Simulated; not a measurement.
# MnRu (P-6m2) in the unnamed code: a series of runs

The runs below take MnRu through single point, equation of state, with PBEsol.

Program: the unnamed code. These are calculated values, not measurements. Logs are shortened: lines on timing, memory, paths and dates and some standing lists are left out, and cuts for length are marked.

## (1) Starting point

Symmetry: P-6m2, No. 187, hexagonal system. The conventional cell has a = 2.625 Å, b = 2.625 Å, c = 4.066 Å, α = 90.00°, β = 90.00°, γ = 120.00°. Ru (site symmetry -6m2) is surrounded by 6 Mn at 2.54 Å and 6 Ru at 2.63 Å. Mn (site symmetry -6m2) is surrounded by 6 Ru at 2.54 Å and 6 Mn at 2.63 Å.

The cell comes from a database or a generator and needn't be the stable form of this composition.

## (2) Single point, PBEsol, collinear spin, ferromagnetic start, 11.40 Å³/atom (volume scaled by 0.94)

The input, input.yaml:

```yaml
crystal:
  lattice:
    - [2.5716282044, 0.0, 0.0]
    - [-1.2858141022, 2.2270953541, 0.0]
    - [0.0, 0.0, 3.982514329]
  atoms:
    - { symbol: Ru, position: [0.3333333333, 0.6666666667, 0.0], spin: 1.0 }
    - { symbol: Mn, position: [0.6666666667, 0.3333333333, 0.5], spin: 4.0 }
hamiltonian:
  xc: pbesol
  pseudopotentials: { kind: paw, source: jth, xc_functional: pbe }
magnetization:
  spin_polarized: true
kpoints:
  mp_grid: { grid: [12, 12, 7] }
scf:
  occupations: { method: fermi_dirac, width: 0.05 }
output:
  forces: true
  stress: true
  eigenvalues: true
```

Potentials or basis: JTH PAW.

Run with:

```bash
dft run input.yaml --threads 2 --pin off --max-ram 5632MiB --backend cpu --events-out ev --progress --plain --runs-dir out
```

The program printed:

```text
Warning: the checks of this Ru dataset prove no rule for summing its radial tables, as where they were carried onto another mesh than they were made on, and Gregory's rule is taken, under which a leading mesh point left out moves its sums only by what lay on the interval it spanned. That does not make them correct, and they differ from Quantum ESPRESSO's on this file; a re-export a fraction of a mesh step off can move them. hamiltonian.pseudopotentials.radial_quadrature: simpson_from_first_knot sums it by `pw.x`'s rule; on a PAW file no value gives `pw.x`'s numbers. What more to know: hamiltonian.pseudopotentials.radial_quadrature, in the input reference
Warning: the checks of this Mn dataset prove no rule for summing its radial tables, as where they were carried onto another mesh than they were made on, and Gregory's rule is taken, under which a leading mesh point left out moves its sums only by what lay on the interval it spanned. That does not make them correct, and they differ from Quantum ESPRESSO's on this file; a re-export a fraction of a mesh step off can move them. hamiltonian.pseudopotentials.radial_quadrature: simpson_from_first_knot sums it by `pw.x`'s rule; on a PAW file no value gives `pw.x`'s numbers. What more to know: hamiltonian.pseudopotentials.radial_quadrature, in the input reference
Warning: RAYON_NUM_THREADS=2 ignored (pool sized by the plan → 2); use --threads N
Engine: dft, x86_64-unknown-linux-gnu
Pseudopotentials: kind: paw
Pseudopotential: Ru, paw, valence charge 16, recommended cutoff 1800 eV (normal), Ru.paw
Pseudopotential: Mn, paw, valence charge 15, recommended cutoff 1290 eV (normal), Mn.paw
Functional definition: PBEsol
  exchange = pbesol_x
  correlation = pbesol_c
Crystal: 2 atoms, lattice volume = 22.809 Å³
Basis set: ecut = 1800 eV, 3969 PW (Γ), exchange–correlation on 72×72×120 points (8 copies of the dense FFT grid, shifted against one another)
Bands: 22, of which v1, the nominal top of the filled ones, is band 16 counted from 1 (15 counted from 0)
Symmetry: 12 space group operations
Space group: P-6m2 (ITA 187), of the structure as read, at distance tolerance 2.8e-5 Å
Magnetic group: BNS 187.209 (UNI 1439), of the structure as read, at distance tolerance 2.8e-5 Å
k-points: 76 of 1008 (time reversal used)
Non-local potential: Ru, projectors of the file, l = 0: 2, l = 1: 2, l = 2: 2
Non-local potential: Mn, projectors of the file, l = 0: 2, l = 1: 2, l = 2: 2
PAW form: soft (Blöchl's): semilocal exchange-correlation on the pseudo side does not see the compensation charge
PAW frozen core: Ru, regenerated for the run's functional, and the local potential with it (the file was generated under x = pbe(κ = 0.804, μ = 0.2195149727645171), c = pbe(β = 0.06672455060314922))
PAW frozen core: Mn, regenerated for the run's functional, and the local potential with it (the file was generated under x = pbe(κ = 0.804, μ = 0.2195149727645171), c = pbe(β = 0.06672455060314922))
PAW one-centre angular grid: Ru, 590 points (default); XC on 64 Gauss nodes
[... 19 lines left out ...]
SCF 1 converged in 12 iterations: F = -9679.381459 eV  dr2 = 4.08e-10
WARN: the starting moments were not kept: the SCF closed with an absolute magnetisation of 2.9e-6 μB, where they sum to 5 μB in size (2 sites). That is at most 0.1 of that sum. Measured as dr2_m measures the in/out step, that magnetisation stands 1.3e-12 eV from none, at or under the dr2_threshold of 1.0e-7 eV: it is no larger than a step whose dr2_m would equal this threshold. The system may hold no moment; this SCF shows only that its start led to no more than that. To try another start: raise the starting moments (crystal.atoms[].spin, magnetization.per_species, magnetization.initial_magnetization, or on a non-collinear deck that types none of these the spinor_matrix: blocks that start its atoms; where the total moment is fixed, keep their sum and leave initial_magnetization as it is; typed ones take the place of any that the run laid by itself, positive ones on a crystal's lanthanoids without a Hubbard term where scf.initial_density.shell_occupations: [] is typed) or, if the notice of its spin-set hold's release reads "site moments contracting" or "site moments show no strong build", lengthen the hold (scf.mixing.spin_hold: { on: { confirm: 4 } }). Each may lead to a state that holds a moment. A second SCF, from the converged charge density, with the starting moments and any scf.initial_density.shell_occupations laid on it anew, would have followed, and was not run: the deck does not ask for one (magnetization.retry_lost_moments is false, the default). To let it run, set magnetization.retry_lost_moments: true and run the deck again, where that key's refused combinations let it; where memory then withholds it, that run's warning says so.
SCF converged after 12 iterations
Magnetization: -0.0000 μB (15.5000 up, 15.5000 down)
Absolute magnetization: 0.0000 μB (∫|ρ↑−ρ↓|, with the PAW one-centre terms)
Spin contamination: 0.0000 ħ² per cell (⟨S²⟩ above its minimum at these occupations)
Per-site moments (μB) at R_I (Å): [(5.998377901312193e-7, 1.0245896318243604), (-1.2480755561448583e-6, 1.0245896318243604)]
Free energy (F): -9679.381459 eV
Harris-Foulkes:  -9679.381459 eV  (|F-HF|=4.33e-10)
Internal energy: -9679.366726 eV  (E = F + TS)
E sigma→0 (E₀):  -9679.374093 eV
Entropy (-TS):   -0.014733 eV (-7.366 meV/atom)
Fermi energy:    24.546034 eV
--- Per-component energies (eV) ---
  E_band       = -131.197709
  E_kinetic    = 667.367169
  E_local      = -2263.109433  (includes V_loc(G=0)·N_el)
  E_nonlocal   = 275.263888
  E_hartree    = 836.715619
  E_xc         = -210.964102
  E_vxc        = -275.983329  (∫ρ·V_xc dr)
  E_paw        = -4545.934075  (= ΣΔE_a)
  E_vpaw       = -208.166755  (= ΣTr[D̂ρ^β])
  E_aug_tail   = 0.000051  (compensation charges beyond the density's cutoff)
  E_ewald      = -4439.128249
  E_core_change = 0.422405  (= ΣΔE_core)
  E_smearing   = -0.014733  (= −TS)
  E_closure    = -0.000000  (closes the sum)
  Σ components = -9679.381459   (vs F -9679.381459, Δ=0.00e0)
--- Forces (eV/Å), atoms counted from 1 ---
  atom   1  Ru    -0.00000000     0.00000000     0.00000000
  atom   2  Mn     0.00000000    -0.00000000     0.00000000
  max |Σ_I F_I| component: 1.16e-17 eV/Å
--- Stress (GPa, compression-positive) ---
       17.153980       0.000000       0.000000
        0.000000      17.153980       0.000000
        0.000000       0.000000      19.692307
  P = ⅓ Tr σ = 18.0001 GPa (180.001 kbar)
--- Band table (eV; the first three rows and the last of 152) ---
  k-point 0 ↑: bands = ["-54.3681", "-48.4232", "-23.3774", "-22.9884", "-22.9884", "-18.3702", "-17.8150", "-17.8150", "16.1003", "18.3969", "21.9774", "21.9774", "23.2404", "23.7167", "23.7167", "23.7847", "23.7847", "26.1239", "26.1614", "26.1614", "35.6650", "40.8128"]
  k-point 1 ↑: bands = ["-54.3677", "-48.4241", "-23.3653", "-22.9881", "-22.9881", "-18.3882", "-17.8154", "-17.8154", "16.3457", "18.4691", "21.8960", "21.8960", "23.1159", "23.4767", "23.4767", "24.1312", "24.1312", "25.3808", "26.1809", "26.1809", "36.5951", "40.6436"]
  k-point 2 ↑: bands = ["-54.3668", "-48.4260", "-23.3377", "-22.9876", "-22.9876", "-18.4291", "-17.8163", "-17.8163", "17.0065", "18.6510", "21.7620", "21.7620", "22.7148", "23.1811", "23.1811", "23.9465", "24.7039", "24.7039", "26.1354", "26.1354", "38.5417", "40.4220"]
  k-point 75 ↓: bands = ["-54.2894", "-48.2014", "-23.3008", "-23.2766", "-23.2707", "-18.6679", "-18.6425", "-18.2191", "19.8594", "20.0997", "20.9856", "21.0458", "21.5709", "22.9363", "23.9308", "24.4123", "25.9942", "26.2555", "31.8064", "34.0322", "34.1917", "36.3728"]
```

Run time: 30 s. Hardware: 2 threads of Intel Xeon Platinum 8259CL at 2.50GHz (Skylake/Cascade Lake), shared host; peak memory 0.85 GiB.

What came out:

```
Free energy            : -9679.3815 eV
Pressure               : 18.0 GPa
Band gap on the k mesh : none (metal or under the smearing width)
Net moment             : 0.00 μB per cell
Absolute moment        : 0.00 μB per cell
```

Caveat: the starting moments collapsed, and a magnetic state may lie lower; the starting moments weren't kept.

## (3) Single point, PBEsol, collinear spin, ferromagnetic start, 11.65 Å³/atom (volume scaled by 0.96)

Changes to input.yaml since step 2:

```diff
@@ -2,5 +2,5 @@
   lattice:
-    - [2.5716282044, 0.0, 0.0]
-    - [-1.2858141022, 2.2270953541, 0.0]
-    - [0.0, 0.0, 3.982514329]
+    - [2.5897388589, 0.0, 0.0]
+    - [-1.2948694294, 2.242779641, 0.0]
+    - [0.0, 0.0, 4.0105611286]
   atoms:
```

Potentials or basis: JTH PAW.

Run with:

```bash
dft run input.yaml --threads 2 --pin off --max-ram 5632MiB --backend cpu --events-out ev --progress --plain --runs-dir out
```

Run time: 31 s. Hardware: 2 threads of Intel Xeon Platinum 8259CL at 2.50GHz (Skylake/Cascade Lake), shared host; peak memory 0.85 GiB.

The run converged. Its results:

```
Free energy            : -9679.4235 eV
Pressure               : 9.9 GPa
Band gap on the k mesh : none (metal or under the smearing width)
Net moment             : 0.00 μB per cell
Absolute moment        : 0.00 μB per cell
```

Caveat: the starting moments collapsed, and a magnetic state may lie lower; the starting moments weren't kept.

## (4) Single point, PBEsol, collinear spin, ferromagnetic start, 11.89 Å³/atom (volume scaled by 0.98)

Changes to input.yaml since step 3:

```diff
@@ -2,5 +2,5 @@
   lattice:
-    - [2.5897388589, 0.0, 0.0]
-    - [-1.2948694294, 2.242779641, 0.0]
-    - [0.0, 0.0, 4.0105611286]
+    - [2.6075996913, 0.0, 0.0]
+    - [-1.3037998456, 2.2582475756, 0.0]
+    - [0.0, 0.0, 4.038221045]
   atoms:
```

Run with:

```bash
dft run input.yaml --threads 2 --pin off --max-ram 5632MiB --backend cpu --events-out ev --progress --plain --runs-dir out
```

Wall time 32 s (2 threads of Intel Xeon Platinum 8259CL at 2.50GHz (Skylake/Cascade Lake), shared host); peak memory 0.88 GiB.

It converged, with:

```
Free energy            : -9679.4423 eV
Pressure               : 2.6 GPa
Band gap on the k mesh : none (metal or under the smearing width)
Net moment             : 0.00 μB per cell
Absolute moment        : 0.00 μB per cell
```

Caveat: the starting moments collapsed, and a magnetic state may lie lower; the starting moments weren't kept.

(Part 1 of 2 ends here.)
